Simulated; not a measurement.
# Te4Pt3: further runs on the relaxed cell, part 3 of 4

This session takes Te4Pt3 and sets out to relax it again with other functionals.

DFT PBE+D3(BJ), scalar-relativistic, plane waves, PAW. Earlier steps stand in the parts before. Steps at another level of theory say so in their titles or inputs.

### 4 The cell under LDA

Changes to input.yaml since step 3:

```diff
@@ -18,3 +18,3 @@
 hamiltonian:
-  xc: pbe
+  xc: lda
 scf:
@@ -25,2 +25,6 @@
   eigenvalues: true
+  write_density: true
+  write_potential: true
+  elf: true
+  volumetric_format: npy
 relax:
```

Launch:

```sh
> dft run input.yaml --threads 2 --pin off --max-ram 5120MiB --backend cpu --events-out ev --progress --plain --runs-dir out
```

Log:

```text
Warning: RAYON_NUM_THREADS=2 ignored (pool sized by the plan → 2); use --threads N
basis.fft_grid_basis auto: the FFT boxes are laid along the combinations [[1, -1, 0], [0, 1, 0], [0, -1, 1]] of the cell's own vectors, 4.005, 11.849 and 4.005 Å long. The dense box has 27×80×27 points. Along the cell's own vectors, as sized, it would have 80×80×80, 8.78 times as many. Of the 12 symmetry operations that the crystal satisfies within crystal.symmetry.tolerance (time reversal apart; of a slab, those that keep its plane) the dense box along the cell's own vectors carries 12, and the one as laid loses 8 of those. basis.fft_grid_basis: typed keeps the cell's own vectors: state it where this run's energies or levels are differenced outside the engine with another run's, or held beside a run that keeps those vectors. Those combinations have planes normal to reciprocal vector 3, as the cell's own vectors have. Each planar average written beside output.write_density, output.write_potential has a row for each plane of the box: 27. The volumetric files lie along those combinations, not along the cell's own vectors: a cube or XSF file states them, and fields.json those of NumPy files.
[... 4 set-up lines as earlier in the session ...]
Functional definition: SPW92
  exchange = slater_x
  correlation = pw_c
Crystal: 7 atoms, lattice volume = 161.440 Å³
Basis set: ecut = 420 eV, 3159 PW (Γ), FFT grids on a1−a2, a2, −a2+a3
Bands: 71, of which v1, the nominal top of the filled ones, is band 59 counted from 1 (58 counted from 0)
[... 2 set-up lines as earlier in the session ...]
k-points: 189 of 1728
[... 9 set-up lines as earlier in the session ...]
Functional: x = slater, c = lda
SCF iter   1: F=—  HF=-64046.456744 eV  |F-HF|=—  |Δ(HF+E_count)|=         —  Δρ=6.28e-3  dr2=8.63e-2  ethr=1.77e-3  ⟨swp⟩=6.1  Hψ=50044  notcnv=0  defer=111
preconditioner: auto → LDOS  [metal: Δε(μ)=0.008 eV  Ē_g=8.811 eV  σ=0.100 eV  W_gap=0.05  n_scr=50 (ndim 8)  ℏωp=21.5 eV  f_vac=0.012  D(μ)=2.06/eV (n_scr^D=4)  β→1.0]
SCF iter   2: F=—  HF=-64046.452008 eV  |F-HF|=—  |Δ(HF+E_count)|=   4.74e-3  Δρ=3.73e-3  dr2=4.05e-2  ethr=7.32e-5  ⟨swp⟩=2.0  Hψ=25578  notcnv=0  defer=998
preconditioner: auto → Kerker (q_TF=auto, 2.589 Å⁻¹)  [metal: Δε(μ)=0.008 eV  Ē_g=8.818 eV  σ=0.100 eV  W_gap=0.05  n_scr=50 (ndim 8)  ℏωp=21.5 eV  f_vac=0.010  D(μ)=2.09/eV (n_scr^D=4)  β→0.5]
SCF iter   3: F=—  HF=-64046.439974 eV  |F-HF|=—  |Δ(HF+E_count)|=   1.20e-2  Δρ=1.04e-3  dr2=1.94e-3  ethr=3.43e-5  ⟨swp⟩=2.0  Hψ=21253  notcnv=0  defer=998
SCF iter   4: F=—  HF=-64046.439694 eV  |F-HF|=—  |Δ(HF+E_count)|=   2.79e-4  Δρ=2.24e-4  dr2=2.88e-4  ethr=1.64e-6  ⟨swp⟩=2.5  Hψ=19144  notcnv=0  defer=998
SCF iter   5: F=—  HF=-64046.439643 eV  |F-HF|=—  |Δ(HF+E_count)|=   5.10e-5  Δρ=6.61e-5  dr2=2.94e-5  ethr=2.44e-7  ⟨swp⟩=2.0  Hψ=16452  notcnv=0  defer=998
SCF iter   6: F=—  HF=-64046.439637 eV  |F-HF|=—  |Δ(HF+E_count)|=   6.13e-6  Δρ=2.38e-5  dr2=2.27e-6  ethr=2.49e-8  ⟨swp⟩=2.0  Hψ=16581  notcnv=0  defer=943
SCF iter   7: F=—  HF=-64046.439637 eV  |F-HF|=—  |Δ(HF+E_count)|=   3.24e-7  Δρ=8.48e-6  dr2=2.61e-7  ethr=1.92e-9  ⟨swp⟩=2.2  Hψ=17861  notcnv=0  defer=931
SCF iter   8: F=-64046.439637 eV  HF=-64046.439637 eV  |F-HF|=1.22e-8  |Δ(HF+E_count)|=   5.37e-8  Δρ=2.75e-6  dr2=2.24e-8  ethr=8.47e-11  ⟨swp⟩=14.4  Hψ=95521  notcnv=0
SCF 1 converged in 8 iterations: F = -64046.439637 eV  dr2 = 2.24e-8
relax step   1: F+E_penalty+E_count = -64046.43963694 eV  Δ(F+E_penalty+E_count) = +0.000e0 eV  max|allowed force component| = 4.034e-1 eV/Å  Δτ_max = 0.0000 Å  P = -3.296 GPa  Ω = 161.440 Å³  (8 SCF iters, dr2 threshold 1.00e-7 eV, accepted)
Crystal: 7 atoms, lattice volume = 156.475 Å³
Basis set: ecut = 420 eV, 3081 PW (Γ), FFT grids on a1−a2, a2, −a2+a3
[... 2 set-up lines as earlier in the session ...]
iter 1 solved again at ethr=1.10e-4 eV; its pass at ethr=3.10e-3 eV (dr2=1.30e-1 eV) is discarded
SCF iter   1: F=—  HF=-64046.049782 eV  |F-HF|=—  |Δ(HF+E_count)|=         —  Δρ=1.26e-2  dr2=1.33e-1  ethr=1.10e-4  ⟨swp⟩=2.1  Hψ=65872  notcnv=0
preconditioner: auto → LDOS  [metal: Δε(μ)=0.010 eV  Ē_g=9.339 eV  σ=0.100 eV  W_gap=0.06  n_scr=50 (ndim 8)  ℏωp=21.8 eV  f_vac=0.018  D(μ)=2.08/eV (n_scr^D=4)  β→1.0]
SCF iter   2: F=—  HF=-64046.047506 eV  |F-HF|=—  |Δ(HF+E_count)|=   2.28e-3  Δρ=6.19e-3  dr2=1.17e-1  ethr=1.10e-4  ⟨swp⟩=2.0  Hψ=25705  notcnv=0
SCF iter   3: F=—  HF=-64046.017543 eV  |F-HF|=—  |Δ(HF+E_count)|=   3.00e-2  Δρ=1.70e-3  dr2=5.93e-3  ethr=9.94e-5  ⟨swp⟩=2.0  Hψ=25344  notcnv=0  defer=360
SCF iter   4: F=—  HF=-64046.016280 eV  |F-HF|=—  |Δ(HF+E_count)|=   1.26e-3  Δρ=3.91e-4  dr2=2.33e-4  ethr=5.03e-6  ⟨swp⟩=2.0  Hψ=23797  notcnv=0  defer=360
SCF iter   5: F=—  HF=-64046.016210 eV  |F-HF|=—  |Δ(HF+E_count)|=   7.00e-5  Δρ=5.88e-5  dr2=2.78e-6  ethr=1.97e-7  ⟨swp⟩=2.1  Hψ=21488  notcnv=0  defer=360
SCF iter   6: F=-64046.016210 eV  HF=-64046.016210 eV  |F-HF|=3.03e-7  |Δ(HF+E_count)|=   1.34e-7  Δρ=1.93e-5  dr2=5.28e-7  ethr=5.93e-10  ⟨swp⟩=14.8  Hψ=108886  notcnv=0
SCF 2 converged in 6 iterations: F = -64046.016210 eV  dr2 = 5.28e-7
  Residual-converged pass: ⟨swp⟩=1.0  Hψ=14175  notcnv=0  max |occ|·‖R‖ = 7.1e-9 eV (tolerance 1.0e-8 eV)  dr2=5.28e-7  dr2_onsite=4.01e-8  max |Δocc| = 5.0e-11
relax step   2: F+E_penalty+E_count = -64046.01620964 eV  Δ(F+E_penalty+E_count) = +4.234e-1 eV  max|allowed force component| = 1.518e0 eV/Å  Δτ_max = 0.1764 Å  P = +9.148 GPa  Ω = 156.475 Å³  energy of the carried Pulay correction = +1.449e-3 eV  (6 SCF iters, dr2 threshold 7.00e-7 eV, rejected (line search))
Crystal: 7 atoms, lattice volume = 157.627 Å³
Basis set: ecut = 420 eV, 3117 PW (Γ), FFT grids on a1−a2, a2, −a2+a3
iter 1 solved again at ethr=8.19e-5 eV; its pass at ethr=3.10e-3 eV (dr2=9.66e-2 eV) is discarded
SCF iter   1: F=—  HF=-64046.515069 eV  |F-HF|=—  |Δ(HF+E_count)|=         —  Δρ=1.15e-2  dr2=9.89e-2  ethr=8.19e-5  ⟨swp⟩=1.9  Hψ=64863  notcnv=0
preconditioner: auto → Kerker (q_TF=auto, 2.600 Å⁻¹)  [metal: Δε(μ)=0.004 eV  Ē_g=8.987 eV  σ=0.100 eV  W_gap=0.02  n_scr=50 (ndim 8)  ℏωp=21.7 eV  f_vac=0.008  D(μ)=2.03/eV (n_scr^D=4)]
SCF iter   2: F=—  HF=-64046.497195 eV  |F-HF|=—  |Δ(HF+E_count)|=   1.79e-2  Δρ=6.27e-3  dr2=2.80e-2  ethr=8.19e-5  ⟨swp⟩=1.2  Hψ=13454  notcnv=0
SCF iter   3: F=—  HF=-64046.490498 eV  |F-HF|=—  |Δ(HF+E_count)|=   6.70e-3  Δρ=1.09e-3  dr2=3.18e-3  ethr=2.37e-5  ⟨swp⟩=2.0  Hψ=17523  notcnv=0
SCF iter   4: F=—  HF=-64046.490143 eV  |F-HF|=—  |Δ(HF+E_count)|=   3.55e-4  Δρ=3.75e-4  dr2=4.70e-4  ethr=2.70e-6  ⟨swp⟩=1.3  Hψ=13653  notcnv=0
SCF iter   5: F=—  HF=-64046.490061 eV  |F-HF|=—  |Δ(HF+E_count)|=   8.13e-5  Δρ=1.10e-4  dr2=6.07e-5  ethr=3.98e-7  ⟨swp⟩=2.1  Hψ=17335  notcnv=0
SCF iter   6: F=—  HF=-64046.490069 eV  |F-HF|=—  |Δ(HF+E_count)|=   7.88e-6  Δρ=4.11e-5  dr2=1.48e-5  ethr=5.15e-8  ⟨swp⟩=1.4  Hψ=13815  notcnv=0
SCF iter   7: F=—  HF=-64046.490068 eV  |F-HF|=—  |Δ(HF+E_count)|=   1.50e-6  Δρ=1.74e-5  dr2=2.75e-6  ethr=1.26e-8  ⟨swp⟩=1.2  Hψ=13518  notcnv=0
SCF iter   8: F=—  HF=-64046.490070 eV  |F-HF|=—  |Δ(HF+E_count)|=   2.75e-6  Δρ=8.94e-6  dr2=7.25e-7  ethr=2.33e-9  ⟨swp⟩=1.8  Hψ=13891  notcnv=0
SCF iter   9: F=—  HF=-64046.490070 eV  |F-HF|=—  |Δ(HF+E_count)|=   7.49e-8  Δρ=3.38e-6  dr2=5.78e-8  ethr=6.14e-10  ⟨swp⟩=1.8  Hψ=18279  notcnv=0
SCF iter  10: F=—  HF=-64046.490070 eV  |F-HF|=—  |Δ(HF+E_count)|=   1.96e-9  Δρ=1.30e-6  dr2=9.36e-9  ethr=4.90e-11  ⟨swp⟩=1.4  Hψ=15261  notcnv=0
SCF iter  11: F=—  HF=-64046.490070 eV  |F-HF|=—  |Δ(HF+E_count)|=  5.09e-10  Δρ=3.55e-7  dr2=5.76e-10  ethr=7.93e-12  ⟨swp⟩=1.4  Hψ=13873  notcnv=0
SCF iter  12: F=—  HF=-64046.490070 eV  |F-HF|=—  |Δ(HF+E_count)|=  5.82e-11  Δρ=1.72e-7  dr2=8.93e-11  ethr=1.00e-12  ⟨swp⟩=1.3  Hψ=13491  notcnv=0
SCF iter  13: F=-64046.490070 eV  HF=-64046.490070 eV  |F-HF|=1.46e-11  |Δ(HF+E_count)|=  1.46e-11  Δρ=6.23e-8  dr2=1.32e-11  ethr=1.00e-12  ⟨swp⟩=6.2  Hψ=57679  notcnv=0
SCF 3 converged in 13 iterations: F = -64046.490070 eV  dr2 = 1.32e-11
relax step   3: F+E_penalty+E_count = -64046.49007030 eV  Δ(F+E_penalty+E_count) = -5.043e-2 eV  max|allowed force component| = 1.240e-1 eV/Å  Δτ_max = 0.0081 Å  P = -0.040 GPa  Ω = 157.627 Å³  energy of the carried Pulay correction = +1.109e-3 eV  (13 SCF iters, accepted)
[... 11 lines left out ...]
relax step   4: F+E_penalty+E_count = -64046.48545395 eV  Δ(F+E_penalty+E_count) = +4.616e-3 eV  max|allowed force component| = 1.357e-1 eV/Å  Δτ_max = 0.0498 Å  P = -0.058 GPa  Ω = 160.441 Å³  energy of the carried Pulay correction = +2.881e-4 eV  (5 SCF iters, dr2 threshold 7.00e-7 eV, rejected (line search))
[... 15 lines left out ...]
relax step   5: F+E_penalty+E_count = -64046.49411743 eV  Δ(F+E_penalty+E_count) = -4.047e-3 eV  max|allowed force component| = 1.513e-2 eV/Å  Δτ_max = 0.0196 Å  P = -0.001 GPa  Ω = 158.673 Å³  energy of the carried Pulay correction = +8.020e-4 eV  (11 SCF iters, accepted)
[... 10 lines left out ...]
relax step   6: F+E_penalty+E_count = -64046.49417117 eV  Δ(F+E_penalty+E_count) = -5.374e-5 eV  max|allowed force component| = 5.519e-3 eV/Å  Δτ_max = 0.0024 Å  P = -0.015 GPa  Ω = 158.721 Å³  energy of the carried Pulay correction = +7.878e-4 eV  (6 SCF iters, dr2 threshold 1.43e-8 eV, accepted)
[... 10 lines left out ...]
relax step   7: F+E_penalty+E_count = -64046.49420109 eV  Δ(F+E_penalty+E_count) = -2.992e-5 eV  max|allowed force component| = 1.614e-4 eV/Å  Δτ_max = 0.0007 Å  P = -0.000 GPa  Ω = 158.709 Å³  energy of the carried Pulay correction = +7.914e-4 eV  (6 SCF iters, dr2 threshold 1.90e-9 eV, accepted)
[... 1 set-up line as earlier in the session ...]
iter 1 solved again at ethr=1.11e-7 eV; its pass at ethr=3.10e-3 eV (dr2=1.31e-4 eV) is discarded
SCF iter   1: F=—  HF=-64046.493378 eV  |F-HF|=—  |Δ(HF+E_count)|=         —  Δρ=2.89e-5  dr2=2.00e-7  ethr=1.11e-7  ⟨swp⟩=4.0  Hψ=85092  notcnv=0
SCF iter   2: F=—  HF=-64046.493379 eV  |F-HF|=—  |Δ(HF+E_count)|=   1.42e-6  Δρ=1.46e-5  dr2=5.06e-8  ethr=1.70e-10  ⟨swp⟩=2.2  Hψ=24598  notcnv=0
SCF iter   3: F=—  HF=-64046.493379 eV  |F-HF|=—  |Δ(HF+E_count)|=   1.03e-9  Δρ=2.66e-6  dr2=3.31e-9  ethr=4.29e-11  ⟨swp⟩=2.0  Hψ=19625  notcnv=0
SCF iter   4: F=—  HF=-64046.493379 eV  |F-HF|=—  |Δ(HF+E_count)|=  2.76e-10  Δρ=4.47e-7  dr2=4.38e-10  ethr=2.80e-12  ⟨swp⟩=2.0  Hψ=17576  notcnv=0
SCF iter   5: F=-64046.493379 eV  HF=-64046.493379 eV  |F-HF|=2.91e-11  |Δ(HF+E_count)|=  1.31e-10  Δρ=1.63e-7  dr2=3.66e-11  ethr=1.00e-12  ⟨swp⟩=8.3  Hψ=70918  notcnv=0
SCF 8 converged in 5 iterations: F = -64046.493379 eV  dr2 = 3.66e-11
relax step   8: F+E_penalty+E_count = -64046.49337926 eV  Δ(F+E_penalty+E_count) = +8.218e-4 eV  max|allowed force component| = 1.438e-4 eV/Å  Δτ_max = 0.0000 Å  P = +0.001 GPa  Ω = 158.709 Å³  stress off target by 2.56e-3 GPa  SCF on the basis re-selected at this cell (its energy is not comparable with the rows above)  (5 SCF iters)
basis re-selected at this cell: Δ(F+E_penalty+E_count) = +8.218e-4 eV, ΔP = +0.002 GPa vs the last step (what re-selecting the basis moved, of the pressure what is left beyond the Pulay correction that the steps carried, after the strain that the cell walked since its last selection, with what the two solves' SCF thresholds leave and, on support functions, any second-order correction that the steps lacked; it is no measure of the basis error at this ecutwfc). This SCF's stress stands 2.56e-3 GPa from its target on what of the cell is left free (relax.cell.stress_tol is 5.00e-2 GPa) and its largest allowed force component is 1.44e-4 eV/Å (relax.f_tol is 5.00e-3 eV/Å): within both
SCF converged after 5 iterations
Free energy (F): -64046.493379 eV
Harris-Foulkes:  -64046.493379 eV  (|F-HF|=2.91e-11)
Internal energy: -64046.483427 eV  (E = F + TS)
E sigma→0 (E₀):  -64046.488403 eV
Entropy (-TS):   -0.009952 eV (-1.422 meV/atom)
Fermi energy:    14.471277 eV
--- Per-component energies (eV) ---
  E_band       = -1592.303606
  E_kinetic    = 2653.077982
  E_local      = -11379.785670  (includes V_loc(G=0)·N_el)
  E_nonlocal   = -599.049874
  E_hartree    = 5743.859214
  E_xc         = -1282.011709
  E_vxc        = -1334.837557  (∫ρ·V_xc dr)
  E_paw        = -45575.671485  (= ΣΔE_a)
  E_vpaw       = -2419.427230  (= ΣTr[D̂ρ^β])
  E_aug_tail   = -0.000273  (compensation charges beyond the density's cutoff)
  E_ewald      = -13611.007865
  E_core_change = 4.106253  (= ΣΔE_core)
  E_smearing   = -0.009952  (= −TS)
  E_closure    = 0.000000  (closes the sum)
  Σ components = -64046.493379   (vs F -64046.493379, Δ=0.00e0)
--- Forces (eV/Å), atoms counted from 1 ---
  atom   1  Te     0.00000000    -0.00000000    -0.00014376
  atom   2  Te     0.00000000     0.00000000     0.00014376
  atom   3  Te     0.00000000    -0.00000000    -0.00002437
  atom   4  Te     0.00000000     0.00000000     0.00002437
  atom   5  Pt     0.00000000     0.00000000     0.00000000
  atom   6  Pt     0.00000000     0.00000000     0.00011684
  atom   7  Pt     0.00000000    -0.00000000    -0.00011684
  max |Σ_I F_I| component: 1.45e-19 eV/Å
--- Stress (GPa, compression-positive) ---
        0.000704      -0.000000       0.000000
        0.000000       0.000704       0.000000
        0.000000       0.000000       0.002564
  P = ⅓ Tr σ = 0.0013 GPa (0.013 kbar)
--- Band table (eV; the first three rows and the last of 189) ---
  k-point 0: bands = ["-84.7089", "-84.1149", "-84.0903", "-38.8704", "-38.8704", "-38.7926", "-38.3778", "-38.3778", "-38.2291", "-38.2291", "-38.1839", "-38.0795", "-22.8087", "-22.8087", "-22.8069", "-22.8069", "-22.7940", "-22.7940", "-22.7923", "-22.7923", "-22.7897", "-22.7897", "-22.7880", "-22.7879", "-22.7798", "-22.7798", "-22.7791", "-22.7791", "-22.7788", "-22.7788", "-22.7775", "-22.7741", "0.5314", "1.5282", "1.6030", "3.3264", "7.5162", "8.8013", "8.8013", "8.8602", "8.8602", "9.4614", "9.4614", "9.4651", "9.8300", "10.7362", "10.7362", "11.3443", "11.3443", "12.4178", "12.5319", "12.5319", "12.6289", "12.7547", "13.8676", "13.8676", "15.0946", "15.0946", "15.7659", "16.5443", "16.5443", "16.7548", "16.7548", "16.7915", "17.8574", "19.3541", "19.4474", "20.1848", "20.4316", "20.4316", "20.9819"]
  k-point 1: bands = ["-84.7089", "-84.1145", "-84.0907", "-38.8706", "-38.8704", "-38.7925", "-38.3790", "-38.3778", "-38.2389", "-38.2280", "-38.1745", "-38.0796", "-22.8086", "-22.8085", "-22.8071", "-22.8068", "-22.7941", "-22.7939", "-22.7925", "-22.7920", "-22.7903", "-22.7895", "-22.7877", "-22.7870", "-22.7801", "-22.7801", "-22.7798", "-22.7793", "-22.7785", "-22.7781", "-22.7771", "-22.7739", "0.6093", "1.5758", "1.6718", "3.3167", "7.5970", "8.7238", "8.8248", "8.8545", "8.8832", "9.3364", "9.5603", "9.5934", "9.8289", "10.6597", "10.6928", "11.2148", "11.2419", "12.1857", "12.4406", "12.5341", "12.7980", "12.8018", "13.7723", "13.7730", "14.4742", "15.1427", "15.4856", "16.0054", "16.2053", "16.7218", "17.0936", "17.0952", "18.3525", "19.3420", "19.7034", "19.8248", "20.3432", "20.6655", "21.2419"]
  k-point 2: bands = ["-84.7089", "-84.1135", "-84.0918", "-38.8714", "-38.8707", "-38.7925", "-38.3823", "-38.3775", "-38.2575", "-38.2251", "-38.1570", "-38.0799", "-22.8081", "-22.8080", "-22.8073", "-22.8065", "-22.7945", "-22.7937", "-22.7933", "-22.7913", "-22.7910", "-22.7887", "-22.7874", "-22.7855", "-22.7812", "-22.7804", "-22.7802", "-22.7791", "-22.7785", "-22.7773", "-22.7765", "-22.7733", "0.8364", "1.7221", "1.8568", "3.2878", "7.8065", "8.5329", "8.7976", "8.8805", "8.9729", "9.1976", "9.6898", "9.8329", "9.9405", "10.3536", "10.5988", "11.0004", "11.0534", "11.6302", "12.2911", "12.4734", "12.7149", "12.9808", "13.5178", "13.5634", "13.7386", "14.6187", "15.0216", "15.6286", "15.8322", "16.3861", "17.0924", "17.4860", "18.4412", "19.4162", "19.9186", "20.3468", "20.4544", "20.5979", "21.1649"]
  k-point 188: bands = ["-84.7089", "-84.1149", "-84.0903", "-38.8704", "-38.8704", "-38.7926", "-38.3778", "-38.3778", "-38.2291", "-38.2291", "-38.1839", "-38.0795", "-22.8088", "-22.8088", "-22.8068", "-22.8068", "-22.7940", "-22.7940", "-22.7922", "-22.7922", "-22.7898", "-22.7898", "-22.7880", "-22.7879", "-22.7798", "-22.7798", "-22.7796", "-22.7796", "-22.7784", "-22.7784", "-22.7775", "-22.7742", "0.6199", "1.0647", "2.2043", "3.0283", "8.2625", "8.4322", "8.8282", "8.8282", "8.8303", "8.8303", "9.4659", "9.4659", "10.0494", "10.7344", "10.7344", "11.3477", "11.3477", "12.0975", "12.5230", "12.5230", "12.7017", "13.8062", "13.8450", "13.8450", "14.6056", "15.3280", "15.3280", "15.9475", "15.9475", "17.2183", "17.2183", "17.5118", "17.8474", "18.7133", "20.1960", "20.2126", "20.2157", "20.2157", "21.0704"]
--- Relaxed structure (7 steps of the walk, 5 accepted, 1 SCFs on fresh bases) ---
  F+E_penalty+E_count = -64046.49337926 eV   max|allowed force component| = 1.438e-4 eV/Å   (the final SCF, on the basis selected at the relaxed cell)
  cell:  # Å, volume = 158.7088 Å³
    - [1.9845591309654333, 1.1457857485023037, 11.632748382326827]
    - [-1.9845591309654333, 1.1457857485023037, 11.632748382326827]
    - [1.0961158869438145e-33, -2.291571496954562, 11.632748382331759]
  atoms:
    - { symbol: Te, position: [0.4449656186172553, 0.4449656186172553, 0.44496561861725537] }
    - { symbol: Te, position: [0.5550343813827446, 0.5550343813827446, 0.5550343813827447] }
    - { symbol: Te, position: [0.2942923479437489, 0.2942923479437489, 0.294292347943749] }
    - { symbol: Te, position: [0.7057076520562513, 0.7057076520562513, 0.7057076520562514] }
    - { symbol: Pt, position: [-2.8432783493944255e-20, -2.8432783493944695e-20, -2.843278349436428e-20] }
    - { symbol: Pt, position: [0.14628024195518421, 0.14628024195518421, 0.14628024195518424] }
    - { symbol: Pt, position: [0.8537197580448157, 0.8537197580448157, 0.8537197580448157] }
```

Run time: 9.9 min. Hardware: 2 threads of Intel Xeon at 2.70GHz, shared host; peak memory 1.6 GiB.

The steps of the relaxation:

| step | energy from step 1 (eV/cell) | largest force component (eV/Å) | pressure (GPa) | volume (Å³) |
| --- | --- | --- | --- | --- |
| 1 | 0.0000 | 0.4034 | -3.30 | 161.44 |
| 2 | 0.4234 | 1.5182 | 9.15 | 156.47 |
| 3 | -0.0504 | 0.1240 | -0.04 | 157.63 |
| 4 | -0.0458 | 0.1357 | -0.06 | 160.44 |
| 5 | -0.0545 | 0.0151 | 0.00 | 158.67 |
| 6 | -0.0545 | 0.0055 | -0.02 | 158.72 |
| 7 | -0.0546 | 0.0002 | 0.00 | 158.71 |
| 8 | -0.0537 | 0.0001 | 0.00 | 158.71 |

Step 1 is the start. Step 8 repeats the geometry before it on a plane-wave basis chosen anew for that cell, so its energy need not be comparable with the rows above. Steps 2, 4 were tried and not accepted.

Lengths and angles in the start's conventional setting:

|  | before | after | change |
| --- | --- | --- | --- |
| a (Å) | 4.005 | 3.969 | -0.9 % |
| b (Å) | 4.005 | 3.969 | -0.9 % |
| c (Å) | 34.864 | 34.898 | +0.1 % |
| volume (Å³/atom) | 23.06 | 22.67 | -1.7 % |
| shortest distance (Å) | 2.616 | 2.591 | -0.9 % |
| space group (0.01 Å) | R-3m | R-3m | same |

Forces and stress were held to the start's 12 operations: a distortion of lower symmetry was not tested.

Axes a, b and c in the maps are those of this run's conventional cell (a, b, c = 3.969, 3.969, 34.898 Å).

Density in a lattice plane of the grid's cell (edges 3.97 and 34.90 Å, at 0.000 of the third edge), which holds Te and Pt.

Ten even steps from ' ' (0.06 e/Å³) to '@' (15.39 e/Å³):
```
            
            
##::      ::
            
            
@@..      ..
            
            
@@..      ..
            
@@..      ..
            
            
@@..      ..
            
            
##::      ::
            
            
##::      ::
```
Columns run along the first of these edges and rows up along the second, over one cell in 6 and 20 even steps from the bottom left corner. Atoms in the plane (fractional): Te at (0.00, 0.44), Te at (0.00, 0.56), Te at (0.00, 0.29), Te at (0.00, 0.71), Pt at (0.00, 0.00), Pt at (1.00, 0.15), Pt at (0.00, 0.85).

ELF in the same plane.

Ten even steps from ' ' (0.02) to '@' (0.67):
```
::::######::
----**##**--
@@%%--::--%%
  ..++++++..
##----**----
  ==##::##==
  ..++**++..
##----**----
  ==**--**==
  ..--++--..
  ==**--**==
##----**----
  ..++**++..
  ==##::##==
##----**----
  ..++++++..
@@%%--::--%%
----**##**--
::::######::
@@%%--::--%%
```
Columns run along the first of these edges and rows up along the second, over one cell in 6 and 20 even steps from the bottom left corner. Atoms in the plane (fractional): Te at (0.00, 0.44), Te at (0.00, 0.56), Te at (0.00, 0.29), Te at (0.00, 0.71), Pt at (0.00, 0.00), Pt at (1.00, 0.15), Pt at (0.00, 0.85).

Both are smooth fields of the valence electrons: close to the nuclei they are not physical.

Maxima of ELF outside the ion cores: 0.69 beside Te, off the lines to its neighbours, 1.3 Å from Te; 0.59 on the Te–Pt line, 1.2 Å from Te.

(Part 3 of 4 ends here.)
